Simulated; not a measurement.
**CdO: stress in a strained cell**

Aim: deform CdO (equal xy, yz and zx engineering shear strains of +2 %) and compute stress, forces and field gradients with LAPW, PAW and all-electron datasets made for the crystal.

Computed with an electronic-structure code (DFT PBEsol, scalar-relativistic, unless a step's input says otherwise).

## (1) The system as given

The structure is cubic, space group Fm-3m (No. 225). The conventional cell has a = 4.696 Å, b = 4.696 Å, c = 4.696 Å, α = 90.00°, β = 90.00°, γ = 90.00°. Around Cd (site symmetry m-3m) lie 6 O at 2.35 Å. O (site symmetry m-3m) has 6 Cd at 2.35 Å as nearest neighbours.

Structure file:

```
Cd O
1.0
     0.00000    2.34815    2.34815
     2.34815    0.00000    2.34815
     2.34815    2.34815    0.00000
Cd O
1 1
Direct
  0.00000 0.00000 0.00000
  0.50000 0.50000 0.50000
```

Atoms are numbered in the order of the input: Cd1, O2.

## (2) After the deformation

Space group Fm-3m before, R-3m after.

## (3) Full-potential LAPW

File input.yaml:

```yaml
crystal:
  lattice:
    - [0.046963, 2.3716315, 2.3716315]
    - [2.3716315, 0.046963, 2.3716315]
    - [2.3716315, 2.3716315, 0.046963]
  atoms:
    - { symbol: Cd, position: [0.0, 0.0, 0.0] }
    - { symbol: O, position: [0.5, 0.5, 0.5] }
kpoints:
  mp_grid: { grid: [11, 11, 11] }
  band_path:
    path:
      - [0.0, 0.0, 0.0]
      - [0.5, 0.5, 0.5]
      - [0.2451701269, 0.5, 0.7548298731]
      - [-0.2451701269, 0.2451701269, 0.5]
      - [0.0, 0.0, 0.5]
      - [0.0, 0.0, 0.0]
      - [-0.3725850634, 0.0, 0.3725850634]
      - [0.0, 0.3725850634, 0.6274149366]
      - [0.0, 0.5, 0.5]
    npoints: 5
scf:
  occupations: { method: fermi_dirac, width: 0.02 }
hamiltonian:
  xc: pbesol
  pseudopotentials: { kind: all_electron, lapw: { basis_error: 0.0005 } }
output:
  forces: true
  stress: true
  eigenvalues: true
```

Command:

```console
> dft run input.yaml --threads 1 --pin off --max-ram 3072MiB --backend cpu --events-out ev --progress --plain --runs-dir out
```

Standard output, shortened:

```text
LAPW: plane waves up to 9.303 Å⁻¹, error target 5.0e-4 eV per atom; small_component_spin mean_spin; O in spheres of 1.049 Å, 8 of its electrons in bands, Dirac shells []; Cd in spheres of 1.300 Å, 30 of its electrons in bands, Dirac shells []
[...]
Pseudopotentials: kind: all_electron
Pseudopotential: Cd, LAPW, valence charge 30, Koelling and Harmon's equation, gaussian nucleus
Pseudopotential: O, LAPW, valence charge 8, Koelling and Harmon's equation, gaussian nucleus
Functional definition: PBEsol
[...]
Crystal: 2 atoms, lattice volume = 25.887 Å³
Basis set: ecut = 329.7054258507479 eV, 333 PW (Γ), exchange–correlation at level 2
Bands: 23, of which v1, the nominal top of the filled ones, is band 19 counted from 1 (18 counted from 0)
Symmetry: 12 space group operations
Space group: R-3m (ITA 166), of the structure as read, at distance tolerance 3.0e-5 Å
k-points: 146 of 1331
[...]
SCF iter   1: F=—  HF=-154208.072889 eV  |F-HF|=—  |Δ(HF+E_count)|=         —  Δρ=9.24e-2  dr2=3.04e0  ethr=8.00e-3  ⟨swp⟩=2.0  Hψ=19678  notcnv=0
[...]
the basis was enlarged: its passes take 99.9 KiB over the memory plan, 1 of 1 planned eigensolver slots
[...]
SCF iter   7: F=-154206.438278 eV  HF=-154206.438278 eV  |F-HF|=1.77e-8  |Δ(HF+E_count)|=   1.90e-6  Δρ=8.88e-6  dr2=9.08e-9  ethr=1.81e-8  ⟨swp⟩=2.0  Hψ=9637  notcnv=0
[...]
NSCF: frozen V_eff on 41 k-points
SCF converged after 7 iterations
Free energy (F): -154206.438278 eV
[...]
E sigma→0 (E₀):  -154206.438204 eV
Entropy (-TS):   -0.000149 eV (-0.074 meV/atom)
Fermi energy:    13.603252 eV
[...]
--- Forces (eV/Å), atoms counted from 1 ---
  atom   1  Cd     0.00000000     0.00000000    -0.00000000
  atom   2  O      0.00000000     0.00000000     0.00000000
[...]
--- Stress (GPa, compression-positive) ---
       -0.541070      -0.980758      -0.980758
       -0.980758      -0.541070      -0.980758
       -0.980758      -0.980758      -0.541070
  P = ⅓ Tr σ = -0.5411 GPa (-5.411 kbar)
--- Band table (eV; the first three rows and the last of 146) ---
  k-point 0: bands = ["-489.4013", "-374.1393", "-374.1393", "-374.1316", "-374.1240", "-374.1240", "-86.7102", "-47.8346", "-47.8346", "-47.8188", "-3.7668", "6.8530", "6.9029", "6.9029", "7.1983", "7.1983", "12.0416", "12.2231", "12.2231", "13.0462", "27.8407", "29.9964", "30.6948"]
[...]
```

It took 29 s on 1 thread of Arm Neoverse V2, shared host; peak memory 0.56 GiB.

This run gives: pressure -0.54 GPa; no gap.

## (4) PAW with frozen cores

File input.yaml:

```yaml
crystal:
  lattice:
    - [0.046963, 2.3716315, 2.3716315]
    - [2.3716315, 0.046963, 2.3716315]
    - [2.3716315, 2.3716315, 0.046963]
  atoms:
    - { symbol: Cd, position: [0.0, 0.0, 0.0] }
    - { symbol: O, position: [0.5, 0.5, 0.5] }
kpoints:
  mp_grid: { grid: [11, 11, 11] }
scf:
  occupations: { method: fermi_dirac, width: 0.02 }
hamiltonian:
  xc: pbesol
  pseudopotentials: { kind: paw }
output:
  forces: true
  stress: true
  eigenvalues: true
  efg: { contact_densities: true }
```

Command:

```console
> dft run input.yaml --threads 1 --pin off --max-ram 3072MiB --backend cpu --events-out ev --progress --plain --runs-dir out
```

Standard output, shortened:

```text
Cd: output.efg is read without spin–orbit coupling, which moves field gradients at and beside such atoms by some per cent and up to a factor of two; PAW files take it under magnetization.noncollinear and magnetization.spin_orbit
[...]
Pseudopotentials: kind: paw
Pseudopotential: Cd, paw, valence charge 20, recommended cutoff 420 eV (normal)
Pseudopotential: O, paw, valence charge 6, recommended cutoff 420 eV (normal)
Functional definition: PBEsol
[...]
Crystal: 2 atoms, lattice volume = 25.887 Å³
Basis set: ecut = 420 eV, 531 PW (Γ), exchange–correlation on 48×48×48 points (8 copies of the dense FFT grid, shifted against one another)
Bands: 17, of which v1, the nominal top of the filled ones, is band 13 counted from 1 (12 counted from 0)
Symmetry: 12 space group operations
Space group: R-3m (ITA 166), of the structure as read, at distance tolerance 3.0e-5 Å
k-points: 146 of 1331
[...]
  atom   1  Cd     0.00000000     0.00000000    -0.00000000
  atom   2  O      0.00000000    -0.00000000    -0.00000000
[...]
--- Stress (GPa, compression-positive) ---
       -0.560364      -0.983901      -0.983901
       -0.983901      -0.560364      -0.983901
       -0.983901      -0.983901      -0.560364
  P = ⅓ Tr σ = -0.5604 GPa (-5.604 kbar)
--- PAW observables at the nuclei: V_zz in 10²¹ V/m², potentials from the cell's mean, atoms counted from 1 ---
  atom   1  Cd V_zz =    -0.999496   η = 0.0000   by run symmetry: allowed
            electrostatic potential = -7710.844867 V   contact ρ = 1034338.213414 e/Å³
  atom   2  O  V_zz =    +0.751447   η = 0.0000   by run symmetry: allowed
            electrostatic potential = -628.238645 V   contact ρ = 2146.397773 e/Å³
--- Band table (eV; the first three rows and the last of 146) ---
  k-point 0: bands = ["-87.6840", "-48.8085", "-48.8085", "-48.7910", "-4.7491", "5.8785", "5.9274", "5.9274", "6.2250", "6.2250", "11.0608", "11.2421", "11.2421", "12.0639", "26.8558", "29.0223", "29.7204"]
[...]
```

It took 3.8 s on 1 thread of Arm Neoverse V2, shared host; peak memory 0.36 GiB.

In short: pressure -0.56 GPa; no gap; Vzz Cd1 -1.00 (η = 0.00), O2 0.75 (η = 0.00) (10²¹ V/m²).

## (5) Datasets made for this crystal

input.yaml: that of step 4 with these lines changed.

```diff
@@ -14,3 +14,3 @@
   xc: pbesol
-  pseudopotentials: { kind: paw }
+  pseudopotentials: { kind: all_electron, datasets: crystal }
 output:
```

Command:

```console
> dft run input.yaml --threads 1 --pin off --max-ram 3072MiB --backend cpu --events-out ev --progress --plain --runs-dir out
```

Standard output, shortened:

```text
[...]
Cd: output.efg is read without spin–orbit coupling, which moves field gradients at and beside such atoms by some per cent and up to a factor of two; PAW files take it under magnetization.noncollinear and magnetization.spin_orbit
[...]
Pseudopotentials: kind: all_electron
Pseudopotential: Cd, paw, valence charge 20, recommended cutoff 340 eV (normal), Koelling and Harmon's equation, gaussian nucleus
Pseudopotential: O, paw, valence charge 6, recommended cutoff 340 eV (normal), Koelling and Harmon's equation, gaussian nucleus
Functional definition: PBEsol
[...]
Crystal: 2 atoms, lattice volume = 25.887 Å³
Basis set: ecut = 340 eV, 345 PW (Γ), exchange–correlation on 48×48×48 points (8 copies of the dense FFT grid, shifted against one another)
Bands: 13, of which v1, the nominal top of the filled ones, is band 9 counted from 1 (8 counted from 0)
Symmetry: 12 space group operations
[...]
  atom   1  Cd    -0.00000000     0.00000000    -0.00000000
  atom   2  O     -0.00000000    -0.00000000     0.00000000
[...]
--- Stress (GPa, compression-positive) ---
       -0.541252      -0.980464      -0.980464
       -0.980464      -0.541252      -0.980464
       -0.980464      -0.980464      -0.541252
  P = ⅓ Tr σ = -0.5413 GPa (-5.413 kbar)
  It holds what live shells' own plane waves past their cutoff add
--- PAW observables at the nuclei: V_zz in 10²¹ V/m², potentials from the cell's mean, atoms counted from 1 ---
  atom   1  Cd V_zz =    -0.993713   η = 0.0000   by run symmetry: allowed
            electrostatic potential = -7708.783374 V   contact ρ = 1034308.891614 e/Å³
  atom   2  O  V_zz =    +0.746777   η = 0.0000   by run symmetry: allowed
            electrostatic potential = -627.476007 V   contact ρ = 2146.918657 e/Å³
--- Band table (eV; the first three rows and the last of 146) ---
  k-point 0: bands = ["-3.7669", "6.8532", "6.9033", "6.9033", "7.1985", "7.1985", "12.0414", "12.2229", "12.2229", "13.0463", "27.8408"]
[...]
```

Wall time 14 s (1 thread of Arm Neoverse V2, shared host); peak memory 0.6 GiB.

This run gives: pressure -0.54 GPa; no gap; Vzz Cd1 -0.99 (η = 0.00), O2 0.75 (η = 0.00) (10²¹ V/m²).

## (6) Side by side

Stress (GPa, compression positive):

```csv
method,xx,yy,zz,yz,xz,xy
LAPW,-0.54,-0.54,-0.54,-0.98,-0.98,-0.98
PAW,-0.56,-0.56,-0.56,-0.98,-0.98,-0.98
crystal datasets,-0.54,-0.54,-0.54,-0.98,-0.98,-0.98
```

```
          method  pressure (GPa)  Vzz Cd1 (10²¹ V/m²)  Vzz O2 (10²¹ V/m²)  SCF cycles, all passes
            LAPW           -0.54                    –                   –                       7
             PAW           -0.56                -1.00                0.75                       6
crystal datasets           -0.54                -0.99                0.75                       8
```

## (7) What came out

```
                                 quantity                                              value
                                 pressure  LAPW -0.54, PAW -0.56, crystal datasets -0.54 GPa
largest shear or deviatoric stress (LAPW)                                           0.98 GPa
```

**Reading.** The largest part of the stress beyond the pressure is 0.98 GPa in size; the atoms are carried along and not relaxed. No run of the undeformed cell stands beside it, so the pressure holds what the given cell had before the change. PAW: stress within 0.02 GPa of LAPW. Crystal datasets: stress within 0.01 GPa of LAPW.
